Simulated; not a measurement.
# MoS₂: a line through an energy map, part 2 of 2

Aim: follow the energy of MoS₂ (R-3m, No. 166; 9 atoms in the cell) along one coordinate, opening across the cut, with the other held at slide along a1 + a2 (5.429 Å) = 0.667.

DFT PBE+D3(BJ), scalar-relativistic, plane waves, PAW. Earlier steps stand in the parts before.

**6. Grid point (0.667, 2.0 Å)**

The COD entry's cell or inner coordinates are ideal or old and differ from later refinements, so a difference from it is no clean test against experiment.

input.yaml reads:

```yaml
crystal:
  lattice:
    - [-3.1342314962, 0.0, 0.0]
    - [-1.5671157481, -2.7143240971, 0.0]
    - [-3.1342314962, -1.8095493981, 19.8649660053]
  atoms:
    - { symbol: Mo, position: [0.5667322031, 0.5667322031, 0.1499016954] }
    - { symbol: Mo, position: [0.5003676517, -0.4996323483, 0.7494485224] }
    - { symbol: Mo, position: [0.0335499274, 0.0335499274, 0.4496751089] }
    - { symbol: S, position: [0.1132527008, 0.1132527008, 0.8301209488] }
    - { symbol: S, position: [0.6464349765, -0.3535650235, 0.5303475353] }
    - { symbol: S, position: [0.1796172522, 0.1796172522, 0.2305741218] }
    - { symbol: S, position: [0.4206648783, 0.4206648783, 0.3690026826] }
    - { symbol: S, position: [0.953847154, -0.046152846, 0.0692292691] }
    - { symbol: S, position: [-0.1125173974, -0.1125173974, 0.6687760961] }
basis:
  ecutwfc: 420
kpoints:
  mp_grid: { grid: [14, 14, 3] }
hamiltonian:
  xc: pbe
  pseudopotentials: { kind: paw, paw: { folder: soft_1 } }
  dispersion: d3bj
scf:
  occupations: { method: gaussian, width: 0.15 }
output:
  forces: true
  stress: true
  eigenvalues: true
  write_density: true
  write_potential: true
  elf: true
  volumetric_format: npy
```

Started as:

```console
$ dft run input.yaml --threads 4 --pin off --max-ram 8192MiB --backend cpu --events-out ev --progress --plain --runs-dir out
```

What it wrote:

```text
Warning: crystal.symmetry: narrowed to the stabiliser of the k-point mesh — unitary ops 12 → 4; excluded 8 operations that carry a point of the 14×14×3 mesh (shift [0, 0, 0]) off the mesh (the run samples exactly the mesh kpoints.mp_grid names, as under crystal.symmetry.detect: false, and its converged state has the mesh's symmetry, not the crystal's; ε∞, the Born charges and the force constants of a linear response (`dielectric:` by the response, `phonons.method: dfpt`) are averaged over those of the crystal's operations that the state keeps within a tolerance, where `mesh_tensors`, `unaveraged_element` or `gamma_mean_max_change_ev_ang2` stands beside them; a row that `dielectric.field_direction` solves alone is averaged likewise, with nothing beside; a Γ-centred mesh of equal divisions is mapped onto itself by every operation and keeps the whole group, as does a half-shifted one under kpoints.further_shifts: images)
Warning: RAYON_NUM_THREADS=4 ignored (pool sized by the plan → 4); use --threads N
Engine: dft, x86_64-unknown-linux-gnu
Pseudopotentials: kind: paw
Pseudopotential: Mo, paw, valence charge 14, recommended cutoff 420 eV (normal), <dir>
Pseudopotential: S, paw, valence charge 6, recommended cutoff 420 eV (normal), <dir>
Functional definition: PBE
  parameter kappa = 0.804
  parameter beta = 0.06672455060314922
  exchange = pbe_x(kappa = kappa, mu = beta*pi^2/3)
  correlation = pbe_c(beta = beta)
Crystal: 9 atoms, lattice volume = 168.998 Å³
Basis set: ecut = 420 eV, 3265 PW (Γ), exchange–correlation on 48×48×270 points (8 copies of the dense FFT grid, shifted against one another)
Bands: 48, of which v1, the nominal top of the filled ones, is band 39 counted from 1 (38 counted from 0)
Symmetry: 4 space group operations
k-points: 162 of 588
Non-local potential: Mo, projectors of the file, l = 0: 3, l = 1: 2, l = 2: 2, l = 3: 1
Non-local potential: S, projectors of the file, l = 0: 2, l = 1: 2, l = 2: 1
PAW form: soft (Blöchl's): semilocal exchange-correlation on the pseudo side does not see the compensation charge
PAW one-centre angular grid: Mo, 590 points (default); XC on 64 Gauss nodes
PAW one-centre angular grid: S, 110 points (default); XC on 64 Gauss nodes
Initial density: superposition of atomic densities (chi_scale 0.1, normalization cell, long waves kept (reshape's long-wave potential 0.16 eV rms))
Initial wavefunctions: pseudopotential atomic-orbital guess
Functional: x = pbe(κ = 0.804, μ = 0.2195149727645171), c = pbe(β = 0.06672455060314922)
SCF iter   1: F=—  HF=-20291.886959 eV  |F-HF|=—  |Δ(HF+E_count)|=         —  Δρ=5.73e-2  dr2=7.15e0  ethr=3.10e-3  ⟨swp⟩=8.6  Hψ=37935  notcnv=0
preconditioner: auto → LDOS  [metal: Δε(μ)=0.007 eV  Ē_g=7.853 eV  σ=0.150 eV  W_gap=0.03  n_scr=38 (ndim 8)  ℏωp=21.0 eV  f_vac=0.088  D(μ)=2.98/eV (n_scr^D=10)  β→1.0]
SCF iter   2: F=—  HF=-20291.434845 eV  |F-HF|=—  |Δ(HF+E_count)|=   4.52e-1  Δρ=4.60e-2  dr2=5.07e0  ethr=3.10e-3  ⟨swp⟩=4.0  Hψ=22065  notcnv=0  defer=310
SCF iter   3: F=—  HF=-20289.696569 eV  |F-HF|=—  |Δ(HF+E_count)|=    1.74e0  Δρ=4.23e-3  dr2=5.78e-2  ethr=3.10e-3  ⟨swp⟩=4.2  Hψ=21315  notcnv=0  defer=311
SCF iter   4: F=—  HF=-20289.682458 eV  |F-HF|=—  |Δ(HF+E_count)|=   1.41e-2  Δρ=2.06e-3  dr2=1.78e-2  ethr=7.42e-5  ⟨swp⟩=2.4  Hψ=13320  notcnv=0  defer=311
SCF iter   5: F=—  HF=-20289.680471 eV  |F-HF|=—  |Δ(HF+E_count)|=   1.99e-3  Δρ=3.48e-4  dr2=1.60e-4  ethr=2.28e-5  ⟨swp⟩=2.1  Hψ=9978  notcnv=0  defer=311
SCF iter   6: F=—  HF=-20289.680578 eV  |F-HF|=—  |Δ(HF+E_count)|=   1.07e-4  Δρ=9.75e-5  dr2=2.33e-5  ethr=2.05e-7  ⟨swp⟩=3.2  Hψ=16060  notcnv=0  defer=311
SCF iter   7: F=—  HF=-20289.680507 eV  |F-HF|=—  |Δ(HF+E_count)|=   7.11e-5  Δρ=1.93e-5  dr2=8.73e-7  ethr=2.99e-8  ⟨swp⟩=2.1  Hψ=11500  notcnv=0  defer=311
SCF iter   8: F=—  HF=-20289.680507 eV  |F-HF|=—  |Δ(HF+E_count)|=   4.87e-7  Δρ=1.11e-5  dr2=4.24e-7  ethr=1.28e-10  ⟨swp⟩=20.2  Hψ=73130  notcnv=0
SCF iter   9: F=-20289.680507 eV  HF=-20289.680507 eV  |F-HF|=3.93e-9  |Δ(HF+E_count)|=   3.51e-8  Δρ=2.12e-6  dr2=8.11e-9  ethr=1.28e-10  ⟨swp⟩=8.9  Hψ=60494  notcnv=0
SCF 1 converged in 9 iterations: F = -20289.680507 eV  dr2 = 8.11e-9
SCF converged after 9 iterations
Free energy (F): -20289.680507 eV
Harris-Foulkes:  -20289.680507 eV  (|F-HF|=3.93e-9)
Internal energy: -20289.652709 eV  (E = F + TS)
E sigma→0 (E₀):  -20289.666608 eV
Entropy (-TS):   -0.027798 eV (-3.089 meV/atom)
Fermi energy:    10.273390 eV
--- Per-component energies (eV) ---
  E_band       = -529.219641
  E_kinetic    = 1903.489265
  E_local      = -8617.624998  (includes V_loc(G=0)·N_el)
  E_nonlocal   = 651.821347
  E_hartree    = 3612.921215
  E_xc         = -1062.933712
  E_vxc        = -1156.778366  (∫ρ·V_xc dr)
  E_paw        = -13286.131640  (= ΣΔE_a)
  E_vpaw       = -535.963955  (= ΣTr[D̂ρ^β])
  E_aug_tail   = 0.000136  (compensation charges beyond the density's cutoff)
  E_ewald      = -3487.437954
  E_disp       = -3.756369  (pairwise vdW)
  E_smearing   = -0.027798  (= −TS)
  E_closure    = -0.000000  (closes the sum)
  Σ components = -20289.680507   (vs F -20289.680507, Δ=0.00e0)
--- Forces (eV/Å), atoms counted from 1 ---
  atom   1  Mo    -0.00000009    -0.00000005     0.00635729
  atom   2  Mo     0.00000009     0.00000005    -0.00635729
  atom   3  Mo     0.00000000     0.00000000     0.00000000
  atom   4  S     -0.00000003    -0.00000002     0.10762081
  atom   5  S     -0.00000018    -0.00000010     0.00860750
  atom   6  S     -0.00000024    -0.00000014     0.03322516
  atom   7  S      0.00000018     0.00000010    -0.00860750
  atom   8  S      0.00000003     0.00000002    -0.10762081
  atom   9  S      0.00000024     0.00000014    -0.03322516
  max |Σ_I F_I| component: 1.39e-17 eV/Å
--- Stress (GPa, compression-positive) ---
        0.092368      -0.000004      -0.000014
       -0.000004       0.092373      -0.000008
       -0.000014      -0.000008      -0.109110
  P = ⅓ Tr σ = 0.0252 GPa (0.252 kbar)
--- Band table (eV; the first three rows and the last of 162) ---
  k-point 0: bands = ["-51.4538", "-51.4538", "-51.4057", "-25.5394", "-25.5394", "-25.4991", "-25.3862", "-25.3862", "-25.3862", "-25.3862", "-25.3357", "-25.3357", "-4.9061", "-4.7513", "-4.5507", "-3.8153", "-3.5540", "-3.3156", "3.2242", "3.7059", "4.2326", "6.3854", "6.5592", "6.5592", "6.5630", "6.5630", "6.6026", "6.6026", "7.1215", "8.2265", "8.8529", "9.4467", "9.4467", "9.4473", "9.4473", "9.4899", "9.4899", "9.6616", "10.0343", "10.1658", "10.1658", "10.2348", "10.2348", "10.3113", "10.3113", "13.4793", "13.4793", "13.5453"]
  k-point 1: bands = ["-51.4538", "-51.4538", "-51.4057", "-25.5394", "-25.5394", "-25.4991", "-25.3862", "-25.3862", "-25.3862", "-25.3862", "-25.3357", "-25.3357", "-4.9053", "-4.7536", "-4.5484", "-3.8189", "-3.5490", "-3.3177", "3.2330", "3.6795", "4.2571", "6.3360", "6.5591", "6.5591", "6.5631", "6.5631", "6.6026", "6.6026", "7.2182", "8.1071", "8.9496", "9.4467", "9.4467", "9.4473", "9.4473", "9.4898", "9.4898", "9.6181", "10.0461", "10.1664", "10.1664", "10.2336", "10.2336", "10.3118", "10.3118", "13.4779", "13.4779", "13.5480"]
  k-point 2: bands = ["-51.4515", "-51.4515", "-51.4035", "-25.5352", "-25.5352", "-25.4948", "-25.4079", "-25.4079", "-25.3912", "-25.3912", "-25.3574", "-25.3407", "-4.8223", "-4.6687", "-4.4674", "-3.7776", "-3.5219", "-3.2907", "3.3300", "3.8023", "4.3344", "5.8692", "6.1715", "6.3222", "6.6062", "6.6114", "6.6520", "7.0486", "7.4456", "8.3420", "8.7973", "8.9364", "8.9619", "9.0897", "9.1250", "9.1414", "9.1917", "9.5720", "9.7541", "10.3816", "10.4601", "10.4615", "10.5193", "10.5966", "10.6237", "13.2182", "13.2780", "13.3718"]
  k-point 161: bands = ["-51.4082", "-51.4082", "-51.3602", "-25.8116", "-25.8116", "-25.7614", "-25.4850", "-25.4850", "-25.4523", "-25.4523", "-25.4345", "-25.4118", "-3.1191", "-3.0664", "-2.9952", "-2.3408", "-2.2650", "-2.1950", "3.0869", "3.1899", "3.2864", "4.6741", "4.6756", "4.8579", "5.1485", "5.4434", "5.6963", "6.2699", "6.3084", "6.3742", "7.4032", "7.4323", "7.4998", "7.9116", "8.0761", "8.2267", "8.6521", "8.7915", "8.9435", "11.6021", "11.6021", "11.6513", "12.1086", "12.2291", "12.3652", "13.4579", "13.7067", "13.9624"]
```

It took 18 s on 4 threads of Intel Xeon 6975P-C (Granite Rapids), shared host; peak memory 1.1 GiB.

Axes a, b and c in the maps are those of this run's conventional cell (a, b, c = 3.134, 3.134, 59.595 Å).

Density in a lattice plane of the grid's cell (edges 3.13 and 59.59 Å, at 0.000 of the third edge), which holds Mo and S.

Values in e/Å³, 12 rows by 6 columns:
```
0.20 0.24 0.51 0.94 0.51 0.24
0.10 0.18 0.41 0.62 0.42 0.18
0.08 0.14 0.32 0.47 0.32 0.14
0.01 0.02 0.03 0.05 0.03 0.02
0.20 0.24 0.51 0.94 0.51 0.24
0.62 0.45 0.42 0.46 0.42 0.45
0.98 1.03 0.33 0.11 0.33 1.03
0.01 0.02 0.03 0.05 0.03 0.02
7.02 4.55 0.55 0.23 0.55 4.55
1.05 0.93 0.42 0.25 0.42 0.93
0.05 0.11 0.32 0.50 0.32 0.11
0.13 0.09 0.03 0.02 0.03 0.09
```
Columns run along the first of these edges and rows up along the second, over one cell in 6 and 12 even steps from the bottom left corner. Atoms in the plane (fractional): Mo at (0.00, 0.72), Mo at (1.00, 0.25), Mo at (0.00, 0.48), S at (0.00, 0.94), S at (0.00, 0.18), S at (1.00, 0.41), S at (1.00, 0.79), S at (0.00, 0.02), S at (0.00, 0.56).

ELF in the same plane.

Values, 12 rows by 6 columns:
```
0.28 0.21 0.22 0.37 0.22 0.21
0.08 0.23 0.52 0.62 0.52 0.23
0.07 0.22 0.68 0.80 0.68 0.22
0.01 0.03 0.26 0.47 0.26 0.03
0.28 0.21 0.22 0.36 0.22 0.21
0.27 0.22 0.53 0.70 0.53 0.22
0.45 0.81 0.66 0.09 0.66 0.81
0.01 0.04 0.26 0.46 0.26 0.04
0.34 0.72 0.24 0.30 0.24 0.72
0.56 0.78 0.53 0.19 0.53 0.78
0.03 0.18 0.68 0.82 0.68 0.18
0.87 0.78 0.27 0.02 0.27 0.78
```
Columns run along the first of these edges and rows up along the second, over one cell in 6 and 12 even steps from the bottom left corner. Atoms in the plane (fractional): Mo at (0.00, 0.72), Mo at (1.00, 0.25), Mo at (0.00, 0.48), S at (0.00, 0.94), S at (0.00, 0.18), S at (1.00, 0.41), S at (1.00, 0.79), S at (0.00, 0.02), S at (0.00, 0.56).

Both are smooth fields of the valence electrons: close to the nuclei they are not physical.

The highest ELF values outside the cores: 0.95 beside S, off the lines to its neighbours, 1.0 Å from S; 0.94 in the shell around S, 0.8 Å from S; 0.86 on the S–Mo line, 0.8 Å from S.

Energy on the map's scale: 0.433 J/m².

**7. Changing settings: xc_grid 2, ecutwfc left out**

input.yaml, as its differences from that of step 6:

```diff
@@ -16,3 +16,3 @@
 basis:
-  ecutwfc: 420
+  xc_grid: 2
 kpoints:
@@ -27,7 +27,3 @@
   forces: true
+  eigenvalues: true
   stress: true
-  eigenvalues: true
-  write_density: true
-  write_potential: true
-  elf: true
-  volumetric_format: npy
```

Started as:

```console
$ dft run input.yaml --threads 4 --pin off --max-ram 8192MiB --backend cpu --events-out ev --progress --plain --runs-dir out
```

What it wrote, cut to the lines that bear on the results:

```text
Warning: crystal.symmetry: narrowed to the stabiliser of the k-point mesh — unitary ops 12 → 4; excluded 8 operations that carry a point of the 14×14×3 mesh (shift [0, 0, 0]) off the mesh (the run samples exactly the mesh kpoints.mp_grid names, as under crystal.symmetry.detect: false, and [...]
Warning: RAYON_NUM_THREADS=4 ignored (pool sized by the plan → 4); use --threads N
[...]
[... 4 set-up lines as earlier in the session ...]
[...]
Crystal: 9 atoms, lattice volume = 168.998 Å³
Basis set: ecut = 420 eV, 3265 PW (Γ), exchange–correlation on 48×48×270 points (8 copies of the dense FFT grid, shifted against one another)
Bands: 48, of which v1, the nominal top of the filled ones, is band 39 counted from 1 (38 counted from 0)
[... 1 set-up line as earlier in the session ...]
k-points: 162 of 588
[...]
SCF iter   1: F=—  HF=-20291.886959 eV  |F-HF|=—  |Δ(HF+E_count)|=         —  Δρ=5.73e-2  dr2=7.15e0  ethr=3.10e-3  ⟨swp⟩=8.6  Hψ=37935  notcnv=0
[...]
SCF iter   9: F=-20289.680507 eV  HF=-20289.680507 eV  |F-HF|=3.89e-9  |Δ(HF+E_count)|=   3.49e-8  Δρ=2.12e-6  dr2=8.15e-9  ethr=1.28e-10  ⟨swp⟩=3.8  Hψ=31123  notcnv=0
[...]
SCF converged after 9 iterations
Free energy (F): -20289.680507 eV
[...]
E sigma→0 (E₀):  -20289.666608 eV
Entropy (-TS):   -0.027798 eV (-3.089 meV/atom)
Fermi energy:    10.273390 eV
[...]
--- Forces (eV/Å), atoms counted from 1 ---
  atom   1  Mo    -0.00000001    -0.00000001     0.00635442
  atom   2  Mo     0.00000001     0.00000001    -0.00635442
  atom   3  Mo     0.00000000     0.00000000    -0.00000000
  atom   4  S     -0.00000000    -0.00000000     0.10761856
  atom   5  S     -0.00000019    -0.00000011     0.00860660
  atom   6  S     -0.00000028    -0.00000016     0.03322452
  atom   7  S      0.00000019     0.00000011    -0.00860660
  atom   8  S      0.00000000     0.00000000    -0.10761856
[...]
--- Stress (GPa, compression-positive) ---
        0.092369      -0.000004      -0.000014
       -0.000004       0.092374      -0.000008
       -0.000014      -0.000008      -0.109109
  P = ⅓ Tr σ = 0.0252 GPa (0.252 kbar)
--- Band table (eV; the first three rows and the last of 162) ---
[...]
```

Wall time 13 s (4 threads of Intel Xeon 6975P-C (Granite Rapids), shared host); peak memory 1.1 GiB.

```csv
run,ending,energy change,pressure (GPa),gap (eV),force (eV/Å),cycles,time
step 6,converged,0,0.0,0.00,0.11,9,18 s
variant,converged,0.0 meV/atom,0.0,0.00,0.11,9,13 s
```

The changed keys (xc_grid and ecutwfc) make no visible difference here (energy 0.0 meV/atom).

**8. Point (0.667, 3.2 Å)**

input.yaml reads:

```yaml
crystal:
  lattice:
    - [-3.1342314962, 0.0, 0.0]
    - [-1.5671157481, -2.7143240971, 0.0]
    - [-3.1342314962, -1.8095493981, 21.0649660053]
  atoms:
    - { symbol: Mo, position: [0.5724251321, 0.5724251321, 0.1413623019] }
    - { symbol: Mo, position: [0.5288300199, -0.4711699801, 0.7067549702] }
    - { symbol: Mo, position: [0.050627576, 0.050627576, 0.424058636] }
    - { symbol: S, position: [0.1447788262, 0.1447788262, 0.7828317607] }
    - { symbol: S, position: [0.6665763823, -0.3334236177, 0.5001354266] }
    - { symbol: S, position: [0.1883739384, 0.1883739384, 0.2174390925] }
    - { symbol: S, position: [0.4346787697, 0.4346787697, 0.3479818455] }
    - { symbol: S, position: [0.9564763258, -0.0435236742, 0.0652855113] }
    - { symbol: S, position: [-0.0871187864, -0.0871187864, 0.6306781796] }
basis:
  ecutwfc: 420
kpoints:
  mp_grid: { grid: [14, 14, 3] }
hamiltonian:
  xc: pbe
  pseudopotentials: { kind: paw, paw: { folder: soft_1 } }
  dispersion: d3bj
scf:
  occupations: { method: gaussian, width: 0.15 }
output:
  forces: true
  stress: true
  eigenvalues: true
```

Started as:

```console
$ dft run input.yaml --threads 4 --pin off --max-ram 8192MiB --backend cpu --events-out ev --progress --plain --runs-dir out
```

What it wrote, cut to the lines that bear on the results:

```text
Warning: crystal.symmetry: narrowed to the stabiliser of the k-point mesh — unitary ops 12 → 4; excluded 8 operations that carry a point of the 14×14×3 mesh (shift [0, 0, 0]) off the mesh (the run samples exactly the mesh kpoints.mp_grid names, as under crystal.symmetry.detect: false, and [...]
Warning: RAYON_NUM_THREADS=4 ignored (pool sized by the plan → 4); use --threads N
[...]
[... 4 set-up lines as earlier in the session ...]
[...]
Crystal: 9 atoms, lattice volume = 179.206 Å³
Basis set: ecut = 420 eV, 3479 PW (Γ), exchange–correlation on 48×48×288 points (8 copies of the dense FFT grid, shifted against one another)
Bands: 48, of which v1, the nominal top of the filled ones, is band 39 counted from 1 (38 counted from 0)
[... 1 set-up line as earlier in the session ...]
k-points: 162 of 588
[...]
SCF iter   1: F=—  HF=-20294.098584 eV  |F-HF|=—  |Δ(HF+E_count)|=         —  Δρ=8.50e-2  dr2=2.19e1  ethr=3.10e-3  ⟨swp⟩=8.4  Hψ=37984  notcnv=0
[...]
SCF iter   9: F=-20289.623613 eV  HF=-20289.623613 eV  |F-HF|=7.82e-9  |Δ(HF+E_count)|=   6.33e-8  Δρ=1.95e-6  dr2=1.18e-8  ethr=1.28e-10  ⟨swp⟩=14.3  Hψ=40211  notcnv=0
[...]
SCF converged after 9 iterations
Free energy (F): -20289.623613 eV
[...]
E sigma→0 (E₀):  -20289.609752 eV
Entropy (-TS):   -0.027721 eV (-3.080 meV/atom)
Fermi energy:    9.396244 eV
[...]
--- Forces (eV/Å), atoms counted from 1 ---
  atom   1  Mo    -0.00000079    -0.00000045     0.01839095
  atom   2  Mo     0.00000079     0.00000045    -0.01839095
  atom   3  Mo    -0.00000000     0.00000000     0.00000000
  atom   4  S     -0.00000032    -0.00000019     0.08159585
  atom   5  S     -0.00000134    -0.00000078     0.00842647
  atom   6  S     -0.00000273    -0.00000158     0.03506089
  atom   7  S      0.00000134     0.00000078    -0.00842647
  atom   8  S      0.00000032     0.00000019    -0.08159585
[...]
--- Stress (GPa, compression-positive) ---
        0.128713      -0.000002       0.000002
       -0.000002       0.128716       0.000001
        0.000002       0.000001       0.096087
  P = ⅓ Tr σ = 0.1178 GPa (1.178 kbar)
--- Band table (eV; the first three rows and the last of 162) ---
[...]
```

Wall time 13 s (4 threads of Intel Xeon 6975P-C (Granite Rapids), shared host); peak memory 1.2 GiB.

On the map this point reads 0.540 J/m².

**9. Results**

This closing draws on all 2 parts.

| opening across the cut (Å) | step | energy (J/m²) | slope (J/m² per Å) | pressure (GPa) | largest force on an atom (eV/Å) |
| --- | --- | --- | --- | --- | --- |
| −0.3 | 3 | 1.233 | −2.82 | 2.15 | 1.57 |
| 0.0 | 4 | 0.580 | −1.51 | 1.10 | 0.86 |
| 0.3 | – | 0.293 | −0.51 | 0.41 | 0.30 |
| 0.7 | – | 0.225 | 0.05 | 0.03 | 0.04 |
| 1.2 | 5 | 0.299 | 0.19 | −0.05 | 0.11 |
| 2.0 | 6 | 0.433 | 0.13 | 0.03 | 0.11 |
| 3.2 | 8 | 0.540 | 0.06 | 0.12 | 0.08 |

Energies count from the perfect crystal. Rows without a step come from runs not printed here or follow by symmetry. Slopes come from the forces (and the stress, where the cell changes), not from differences of energies.

```csv
run,outcome
"step 7, run with xc_grid 2, ecutwfc left out (against step 6)",0.0 meV/atom
```

What this shows: The lowest point of the line is at 0.7 Å, 0.225 J/m² from the zero. Energies and slopes round the minimum, fitted together, put the minimum at 0.63 Å, with a curvature of about 0.87 J/m² per Å². The highest point computed, at −0.3 Å, lies 1.008 J/m² above the lowest. This is one cut through a surface in two coordinates; the map's lowest point lies off it. With the other coordinates free, the energies away from the reference would be the same or lower.
